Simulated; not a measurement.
# SiCl3 on Al (111)

This session takes Al and sets out to find where and how strongly SiCl3 adsorbs.

Program: an electronic-structure code. Level of theory: DFT PBE+D3(BJ), scalar-relativistic, plane waves, PAW. These are calculated values, not measurements.

1 further run of the same task is left out (set aside as unsound or not needed). Runs told in other sessions of the task aren't counted.

## Step 1: The structure to begin with

It takes space group P3m1 (No. 156, trigonal). Conventional cell: a = 2.816 Å, b = 2.816 Å, c = 23.898 Å, α = 90.00°, β = 90.00°, γ = 120.00°. Around Al (site symmetry 3m) lie 9 Al at 2.82 Å. Around Al (site symmetry 3m) lie 12 Al at 2.81 to 2.82 Å. Al (site symmetry 3m) has 12 Al at 2.81 to 2.84 Å in its first shell of neighbours. Al (site symmetry 3m) is surrounded by 9 Al at 2.82 to 2.84 Å.

As a file:

```
Al
1.0
     5.63242    0.00000    0.00000
    -2.81621    4.87782    0.00000
     0.00000    0.00000   23.89828
Al
16
Cartesian
  1.4081 0.8130 8.5000
  0.0000 3.2519 8.5000
  4.2243 0.8130 8.5000
  2.8162 3.2519 8.5000
  2.8162 1.6259 10.7994
  1.4081 4.0649 10.7994
  0.0000 1.6259 10.7994
  -1.4081 4.0649 10.7994
  -1.4081 2.4389 13.0855
  0.0000 0.0000 13.0855
  1.4081 2.4389 13.0855
  2.8162 0.0000 13.0855
  0.0000 3.2519 15.4152
  1.4081 0.8130 15.4152
  2.8162 3.2519 15.4152
  4.2243 0.8130 15.4152
```

Miller indices refer to the conventional cell of the relaxed bulk, Fm-3m (No. 225): a = 3.983 Å, b = 3.983 Å, c = 3.983 Å, α = 90.00°, β = 90.00°, γ = 90.00°.

This (111) slab, 6.9 Å thick as cut, with 17 Å of vacuum, in a 2×2 surface cell; its outer planes are Al (top) and Al (bottom), was relaxed beforehand with its lower half held: -8601.2704 eV, work function 4.06 eV.

## Step 2: SiCl3 put at a top (Al) site

Contents of input.yaml:

```yaml
crystal:
  lattice:
    - [5.6324246418, 0.0, 0.0]
    - [-2.8162123209, 4.8778228247, 0.0]
    - [0.0, 0.0, 26.5994244874]
  atoms:
    - { symbol: Al, position: [0.3333333333, 0.1666666667, 0.3195557861] }
    - { symbol: Al, position: [0.3333333333, 0.6666666667, 0.3195557861] }
    - { symbol: Al, position: [0.8333333333, 0.1666666667, 0.3195557861] }
    - { symbol: Al, position: [0.8333333333, 0.6666666667, 0.3195557861] }
    - { symbol: Al, position: [0.6666666667, 0.3333333333, 0.406002308] }
    - { symbol: Al, position: [0.6666666667, 0.8333333333, 0.406002308] }
    - { symbol: Al, position: [0.1666666667, 0.3333333333, 0.406002308] }
    - { symbol: Al, position: [0.1666666667, 0.8333333333, 0.406002308] }
    - { symbol: Al, position: [0.0, 0.5, 0.4919478178] }
    - { symbol: Al, position: [0.0, 0.0, 0.4919478178] }
    - { symbol: Al, position: [0.5, 0.5, 0.4919478178] }
    - { symbol: Al, position: [0.5, 0.0, 0.4919478178] }
    - { symbol: Al, position: [0.3333333333, 0.6666666667, 0.5795319342] }
    - { symbol: Al, position: [0.3333333333, 0.1666666667, 0.5795319342] }
    - { symbol: Al, position: [0.8333333333, 0.6666666667, 0.5795319342] }
    - { symbol: Al, position: [0.8333333333, 0.1666666667, 0.5795319342] }
    - { symbol: Si, position: [0.3333333333, 0.6666666667, 0.6667518664] }
    - { symbol: Cl, position: [0.0997868134, 0.2740930967, 0.693111132] }
    - { symbol: Cl, position: [0.7259069033, 0.8256937167, 0.693111132] }
    - { symbol: Cl, position: [0.1743062833, 0.9002131866, 0.693111132] }
basis:
  ecutwfc: 420
kpoints:
  mp_grid: { grid: [6, 6, 1] }
hamiltonian:
  xc: pbe
  dispersion: d3bj
scf:
  occupations: { method: gaussian, width: 0.1 }
output:
  forces: true
  eigenvalues: true
  write_density: true
  write_potential: true
  elf: true
  volumetric_format: npy
relax:
  adjacent_minimum: "off"
  f_tol: 0.03
  max_steps: 70
  constraints: [{ sites: [0, 1, 2, 3, 4, 5, 6, 7] }]
efield:
  axis: 3
  dipole_correction: true
  ramp_width: 0.04
```

On the command line:

```
> dft run input.yaml --threads 2 --pin off --max-ram 5120MiB --backend cpu --events-out ev --progress --plain --runs-dir out
```

Standard output:

```text
Warning: RAYON_NUM_THREADS=2 ignored (pool sized by the plan → 2); use --threads N
Engine: dft, x86_64-unknown-linux-gnu
Pseudopotentials: kind: paw
Pseudopotential: Al, paw, valence charge 3, recommended cutoff 420 eV (normal), Al.paw
Pseudopotential: Si, paw, valence charge 4, recommended cutoff 420 eV (normal), Si.paw
Pseudopotential: Cl, paw, valence charge 7, recommended cutoff 420 eV (normal), Cl.paw
Functional definition: PBE
  parameter kappa = 0.804
  parameter beta = 0.06672455060314922
  exchange = pbe_x(kappa = kappa, mu = beta*pi^2/3)
  correlation = pbe_c(beta = beta)
Crystal: 20 atoms, lattice volume = 730.792 Å³
Basis set: ecut = 420 eV, 14309 PW (Γ), exchange–correlation on 80×80×360 points (8 copies of the dense FFT grid, shifted against one another)
Bands: 57, of which v1, the nominal top of the filled ones, is band 37 counted from 1 (36 counted from 0)
Symmetry: 3 space group operations
Space group: P3 (ITA 143), of the structure as read, at distance tolerance 9.0e-5 Å
k-points: 8 of 36 (time reversal used)
Non-local potential: Al, projectors of the file, l = 0: 2, l = 1: 2, l = 2: 1
Non-local potential: Si, projectors of the file, l = 0: 2, l = 1: 2, l = 2: 2
Non-local potential: Cl, projectors of the file, l = 0: 2, l = 1: 2, l = 2: 2
PAW form: soft (Blöchl's): semilocal exchange-correlation on the pseudo side does not see the compensation charge
PAW one-centre angular grid: Al, 110 points (default); XC on 64 Gauss nodes
PAW one-centre angular grid: Si, 110 points (default); XC on 64 Gauss nodes
PAW one-centre angular grid: Cl, 110 points (default); XC on 64 Gauss nodes
Initial density: superposition of atomic densities (neutral atoms: chi_scale 0, normalization atom), corrected by the library's trained network
Initial wavefunctions: pseudopotential atomic-orbital guess
Functional: x = pbe(κ = 0.804, μ = 0.2195149727645171), c = pbe(β = 0.06672455060314922)
SCF iter   1: F=—  HF=-12477.362758 eV  |F-HF|=—  |Δ(HF+E_count)|=         —  Δρ=2.33e-3  dr2=3.03e-1  ethr=1.77e-3  p=-0.121 e·Å  D=-3.00e-2 V/Å  ΔV_dip=0.80 eV  dr2_dipole=7.02e-3  V_vac-E_F(+/−)=4.82/4.03 eV  ⟨swp⟩=10.9  Hψ=2969  notcnv=0  defer=9
efield: sawtooth ramp at fractional position 0.9863 (placed from the atoms, in the widest stretch of the axis that holds none; the zero of the levels goes with the place), width 0.0400; the density the first Hamiltonian is built on has a dipole p = -0.121 e·Å; the dipole correction subtracts the counter field D = -3.00e-2 V/Å, which shifts the + side's vacuum level by +0.80 eV against the − side's; the planar-averaged density in the ramp window peaks in size at 1.5e-5 e/Å³
preconditioner: auto → LDOS  [insulator: Δε(μ)=0.129 eV  Ē_g=7.046 eV  σ=0.100 eV  W_gap=0.52  n_scr=80 (ndim 8)  ℏωp=11.2 eV  f_vac=0.473  D(μ)=6.57/eV (n_scr^D=10)  ε∞_Penn≈3.5  β→1.0]
SCF iter   2: F=—  HF=-12477.338769 eV  |F-HF|=—  |Δ(HF+E_count)|=   2.40e-2  Δρ=1.27e-3  dr2=3.02e-2  ethr=4.15e-4  p=-0.103 e·Å  D=-2.56e-2 V/Å  ΔV_dip=0.68 eV  dr2_dipole=1.31e-3  V_vac-E_F(+/−)=4.69/4.01 eV  ⟨swp⟩=2.6  Hψ=786  notcnv=0  defer=53
SCF iter   3: F=—  HF=-12477.338033 eV  |F-HF|=—  |Δ(HF+E_count)|=   7.37e-4  Δρ=9.01e-4  dr2=1.65e-2  ethr=4.13e-5  p=-0.119 e·Å  D=-2.95e-2 V/Å  ΔV_dip=0.78 eV  dr2_dipole=2.00e-4  V_vac-E_F(+/−)=4.80/4.01 eV  ⟨swp⟩=2.2  Hψ=668  notcnv=0  defer=53
SCF iter   4: F=—  HF=-12477.333881 eV  |F-HF|=—  |Δ(HF+E_count)|=   4.15e-3  Δρ=1.41e-4  dr2=9.82e-4  ethr=2.25e-5  p=-0.112 e·Å  D=-2.77e-2 V/Å  ΔV_dip=0.74 eV  dr2_dipole=1.52e-5  V_vac-E_F(+/−)=4.75/4.01 eV  ⟨swp⟩=2.0  Hψ=585  notcnv=0  defer=52
SCF iter   5: F=—  HF=-12477.333761 eV  |F-HF|=—  |Δ(HF+E_count)|=   1.20e-4  Δρ=6.08e-5  dr2=9.62e-5  ethr=1.35e-6  p=-0.111 e·Å  D=-2.75e-2 V/Å  ΔV_dip=0.73 eV  dr2_dipole=6.43e-6  V_vac-E_F(+/−)=4.74/4.00 eV  ⟨swp⟩=2.0  Hψ=711  notcnv=0  defer=44
SCF iter   6: F=-12477.333763 eV  HF=-12477.333762 eV  |F-HF|=1.42e-6  |Δ(HF+E_count)|=   7.13e-7  Δρ=1.25e-5  dr2=1.64e-6  ethr=3.08e-8  p=-0.111 e·Å  D=-2.74e-2 V/Å  ΔV_dip=0.73 eV  dr2_dipole=9.20e-8  V_vac-E_F(+/−)=4.73/4.00 eV  ⟨swp⟩=45.0  Hψ=6447  notcnv=0
SCF 1 converged in 6 iterations: F = -12477.333763 eV  dr2 = 1.64e-6
relax step   1: F+E_penalty+E_count = -12477.33376326 eV  Δ(F+E_penalty+E_count) = +0.000e0 eV  max|allowed force component| = 5.576e0 eV/Å  Δτ_max = 0.0000 Å  (6 SCF iters, dr2 threshold 2.25e-5 eV, accepted)
[... from here on, the SCF cycles and remarks between the steps are left out ...]
relax step   2: F+E_penalty+E_count = -12479.13990431 eV  Δ(F+E_penalty+E_count) = -1.806e0 eV  max|allowed force component| = 2.202e0 eV/Å  Δτ_max = 0.1944 Å  (6 SCF iters, dr2 threshold 1.00e-4 eV, accepted)
relax step   3: F+E_penalty+E_count = -12479.97720407 eV  Δ(F+E_penalty+E_count) = -8.373e-1 eV  max|allowed force component| = 1.154e0 eV/Å  Δτ_max = 0.1949 Å  (5 SCF iters, dr2 threshold 1.00e-4 eV, accepted)
relax step   4: F+E_penalty+E_count = -12480.59124371 eV  Δ(F+E_penalty+E_count) = -6.140e-1 eV  max|allowed force component| = 8.095e-1 eV/Å  Δτ_max = 0.2000 Å  (5 SCF iters, dr2 threshold 1.00e-4 eV, accepted)
relax step   5: F+E_penalty+E_count = -12480.91227153 eV  Δ(F+E_penalty+E_count) = -3.210e-1 eV  max|allowed force component| = 4.236e-1 eV/Å  Δτ_max = 0.1969 Å  (6 SCF iters, dr2 threshold 1.00e-4 eV, accepted)
relax step   6: F+E_penalty+E_count = -12480.96734571 eV  Δ(F+E_penalty+E_count) = -5.507e-2 eV  max|allowed force component| = 1.057e-1 eV/Å  Δτ_max = 0.1016 Å  (5 SCF iters, dr2 threshold 4.92e-5 eV, accepted)
relax step   7: F+E_penalty+E_count = -12480.96851630 eV  Δ(F+E_penalty+E_count) = -1.171e-3 eV  max|allowed force component| = 4.626e-2 eV/Å  Δτ_max = 0.0464 Å  (6 SCF iters, accepted)
relax step   8: F+E_penalty+E_count = -12480.96959732 eV  Δ(F+E_penalty+E_count) = -1.081e-3 eV  max|allowed force component| = 2.003e-2 eV/Å  Δτ_max = 0.0132 Å  (6 SCF iters, accepted)
SCF converged after 6 iterations
Free energy (F): -12480.969597 eV
Harris-Foulkes:  -12480.969597 eV  (|F-HF|=5.03e-9)
Internal energy: -12480.945838 eV  (E = F + TS)
E sigma→0 (E₀):  -12480.957717 eV
Entropy (-TS):   -0.023760 eV (-1.188 meV/atom)
Fermi energy:    1.057805 eV
Dipole field:    D = -0.051702 V/Å  (p = -0.208804 e·Å, saw-weighted, corrected)
Work function:   Φ+ = 5.3316 eV   Φ− = 3.9564 eV
Levels:          The Fermi level and band energies are counted from a zero that moves with the ramp; work functions are not
--- Per-component energies (eV) ---
  E_band       = -310.522057
  E_kinetic    = 890.321655
  E_local      = -20753.167799  (includes V_loc(G=0)·N_el)
  E_nonlocal   = 279.146151
  E_hartree    = 10098.024508
  E_xc         = -1010.607166
  E_vxc        = -873.641938  (∫ρ·V_xc dr)
  E_paw        = -9968.519585  (= ΣΔE_a)
  E_vpaw       = -51.985971  (= ΣTr[D̂ρ^β])
  E_aug_tail   = 0.000245  (compensation charges beyond the density's cutoff)
  E_efield     = 0.005398  (sawtooth field / dipole correction)
  E_vefield    = 2.760290  (∫n·V_field dr)
  E_ewald      = 7989.140489
  E_disp       = -5.289734  (pairwise vdW)
  E_smearing   = -0.023760  (= −TS)
  E_closure    = 0.000000  (closes the sum)
  Σ components = -12480.969597   (vs F -12480.969597, Δ=0.00e0)
--- Forces (eV/Å), atoms counted from 1 ---
  atom   1  Al    -0.02510364    -0.01306445    -0.05270050
  atom   2  Al     0.00000000     0.00000000     0.04571012
  atom   3  Al     0.02386596    -0.01520816    -0.05270050
  atom   4  Al     0.00123767     0.02827261    -0.05270050
  atom   5  Al     0.00000000     0.00000000     0.09856895
  atom   6  Al    -0.04349892    -0.03014133     0.00350809
  atom   7  Al    -0.00435369     0.05274184     0.00350809
  atom   8  Al     0.04785262    -0.02260051     0.00350809
  atom   9  Al     0.00466128    -0.00073151     0.00089373
  atom  10  Al     0.00000000    -0.00000000     0.00157343
  atom  11  Al    -0.00169714     0.00440254     0.00089373
  atom  12  Al    -0.00296414    -0.00367103     0.00089373
  atom  13  Al     0.00000000    -0.00000000     0.00152134
  atom  14  Al    -0.00027499     0.00144952    -0.00042448
  atom  15  Al     0.00139281    -0.00048662    -0.00042448
  atom  16  Al    -0.00111783    -0.00096290    -0.00042448
  atom  17  Si    -0.00000000    -0.00000000     0.02003122
  atom  18  Cl     0.00349675     0.00247423    -0.00709196
  atom  19  Cl    -0.00389112     0.00179116    -0.00709196
  atom  20  Cl     0.00039437    -0.00426539    -0.00709196
  max |Σ_I F_I| component: 4.03e-5 eV/Å
--- Band table (eV; the first three rows and the last of 8) ---
  k-point 0: bands = ["-15.9979", "-14.6150", "-14.6150", "-10.0269", "-8.9474", "-7.6806", "-7.1076", "-5.2095", "-4.9047", "-4.9047", "-4.0298", "-4.0064", "-4.0064", "-3.9308", "-3.9308", "-3.9276", "-3.8402", "-3.1304", "-3.0158", "-3.0158", "-2.9261", "-2.9008", "-2.8983", "-2.8983", "-2.5520", "-2.5520", "-2.2162", "-1.5654", "-1.5654", "-1.5505", "-1.4149", "-1.1977", "-1.1977", "-0.8361", "-0.8361", "-0.2205", "0.8947", "1.0609", "1.0609", "1.1915", "1.1915", "1.2492", "1.9804", "3.1257", "3.1257", "3.3697", "3.3697", "3.4610", "3.5646", "4.2820", "5.1285", "5.3425", "5.3425", "5.5106", "5.9262", "6.2255", "6.2255"]
[... 3 lines left out ...]
--- Relaxed structure (8 steps of the walk, 8 accepted, 0 SCFs on fresh bases) ---
  F+E_penalty+E_count = -12480.96959732 eV   max|allowed force component| = 2.003e-2 eV/Å
  atoms:
    - { symbol: Al, position: [0.33333333333333337, 0.16666666666666655, 0.3195557861] }
    - { symbol: Al, position: [0.33333333333333337, 0.6666666666666666, 0.3195557861] }
    - { symbol: Al, position: [0.8333333333333334, 0.16666666666666655, 0.3195557861] }
    - { symbol: Al, position: [0.8333333333333335, 0.6666666666666666, 0.3195557861] }
    - { symbol: Al, position: [0.6666666666666669, 0.33333333333333326, 0.40600230800000003] }
    - { symbol: Al, position: [0.6666666666666667, 0.8333333333333331, 0.40600230800000003] }
    - { symbol: Al, position: [0.16666666666666669, 0.33333333333333326, 0.40600230800000003] }
    - { symbol: Al, position: [0.16666666666666666, 0.8333333333333331, 0.40600230800000003] }
    - { symbol: Al, position: [0.002421125142071656, 0.5008325398263351, 0.4912883754358423] }
    - { symbol: Al, position: [2.514206916246042e-17, -9.0668213679229e-17, 0.49019446959004664] }
    - { symbol: Al, position: [0.49916746017366476, 0.5015885853157364, 0.4912883754358423] }
    - { symbol: Al, position: [0.4984114146842637, -0.002421125142071731, 0.4912883754358423] }
    - { symbol: Al, position: [0.33333333333333337, 0.6666666666666666, 0.5793298844324415] }
    - { symbol: Al, position: [0.332108965336813, 0.16703487706508494, 0.5773671976290258] }
    - { symbol: Al, position: [0.8349259117282721, 0.6678910346631869, 0.5773671976290258] }
    - { symbol: Al, position: [0.8329651229349151, 0.16507408827172776, 0.5773671976290258] }
    - { symbol: Si, position: [0.33333333333333337, 0.6666666666666666, 0.6711417613337693] }
    - { symbol: Cl, position: [-0.003218737612189715, 0.3308759498157767, 0.7020896932357034] }
    - { symbol: Cl, position: [0.6691240501842233, 0.6659053125720332, 0.7020896932357034] }
    - { symbol: Cl, position: [0.33409468742796655, 1.0032187376121897, 0.7020896932357034] }
```

It took 75 s on 2 threads of Intel Xeon 6975P-C (Granite Rapids), shared host; peak memory 1.1 GiB.

Step by step:

```csv
step,E - E(step 1) (eV/cell),largest force component (eV/Å)
1,0.0000,5.5762
2,-1.8061,2.2023
3,-2.6434,1.1543
4,-3.2575,0.8095
5,-3.5785,0.4236
6,-3.6336,0.1057
7,-3.6348,0.0463
8,-3.6358,0.0200
```

Step 1 is the start.

The cell repeats along c, and a dipole correction in the vacuum removes the field between the copies.

Atoms 1, 2, 3, 4, 5, 6, 7, 8 (counted from 1; the input counts from 0) are held at their places.

Read from this run: work function 5.33 eV (top face), 3.96 eV (bottom face); dipole along +c -0.209 e·Å per cell.

Plane-averaged electrostatic potential energy of an electron across the slab, counted from the Fermi level:

z (Å), V (eV) and a bar:
```
     2.66       3.96 ###########################
     3.25       3.96 ###########################
     3.55       3.96 ###########################
     4.14       3.96 ###########################
     4.43       3.95 ###########################
     5.02       3.95 ###########################
     5.32       3.94 ###########################
     5.91       3.88 ###########################
     6.21       3.79 ###########################
     6.80       3.21 ##########################
     7.09       2.39 ########################
     7.68      -2.48 ##############
     7.98      -6.13 #######
     8.57      -7.53 ####
     8.87      -7.09 #####
     9.46      -1.49 ################
     9.75      -0.97 #################
    10.34      -6.71 ######
    10.64      -7.61 ####
    11.23      -6.86 #####
    11.53      -4.02 ###########
    12.12      -1.69 ################
    12.41      -5.00 #########
    13.00      -7.65 ####
    13.30      -7.46 ####
    13.89      -2.71 ##############
    14.19      -0.78 ##################
    14.78      -5.52 ########
    15.07      -7.24 #####
    15.66      -7.29 #####
    15.96      -5.51 ########
    16.55       1.11 #####################
    16.85       2.06 #######################
    17.44      -0.16 ###################
    17.73      -2.22 ###############
    18.32      -8.76 ##
    18.62      -9.53 
    19.21      -2.64 ##############
    19.51       2.24 ########################
    20.10       4.93 #############################
    20.39       5.18 ##############################
    20.98       5.31 ##############################
    21.28       5.32 ##############################
    21.87       5.33 ##############################
    22.17       5.33 ##############################
    22.76       5.33 ##############################
    23.05       5.33 ##############################
    23.64       5.33 ##############################
    23.94       5.33 ##############################
    24.53       5.33 ##############################
```

Density in a lattice plane of the grid's cell (edges 5.63 and 26.60 Å, at 0.666 of the third edge), which holds Al and Si and Cl.

Ten even steps from ' ' (0.00 e/Å³) to '@' (0.93 e/Å³):
```
            
            
            
            
        ..  
  ::::@@..**
  ::==::..  
..::........
::::::::::..
::::::::::::
::::..::::..
::::::::::::
::::::::::::
::::..::::..
            
            
            
            
            
            
```
Columns run along the first of these edges and rows up along the second, over one cell in 6 and 20 even steps from the bottom left corner. Atoms in the plane (fractional): Al at (0.33, 0.32), Al at (0.83, 0.32), Al at (0.33, 0.58), Al at (0.83, 0.58), Si at (0.33, 0.67), Cl at (0.67, 0.70).

ELF in the same plane.

Ten even steps from '0' (0.00) to '9' (0.83):
```
000000
000000
000000
000000
000494
022939
069541
853572
665664
767667
662662
667666
665665
880880
223224
000000
000000
000000
000000
000000
```
Columns run along the first of these edges and rows up along the second, over one cell in 6 and 20 even steps from the bottom left corner. Atoms in the plane (fractional): Al at (0.33, 0.32), Al at (0.83, 0.32), Al at (0.33, 0.58), Al at (0.83, 0.58), Si at (0.33, 0.67), Cl at (0.67, 0.70).

Both are smooth fields of the valence electrons: close to the nuclei they are not physical.

Outside the cores ELF peaks at 0.98 on the Si–Al line, 1.1 Å from Si; 0.91 beside Cl, off the lines to its neighbours, 0.8 Å from Cl; 0.85 on the Cl–Si line, 1.0 Å from Cl.

(Part 1 of 3 ends here.)
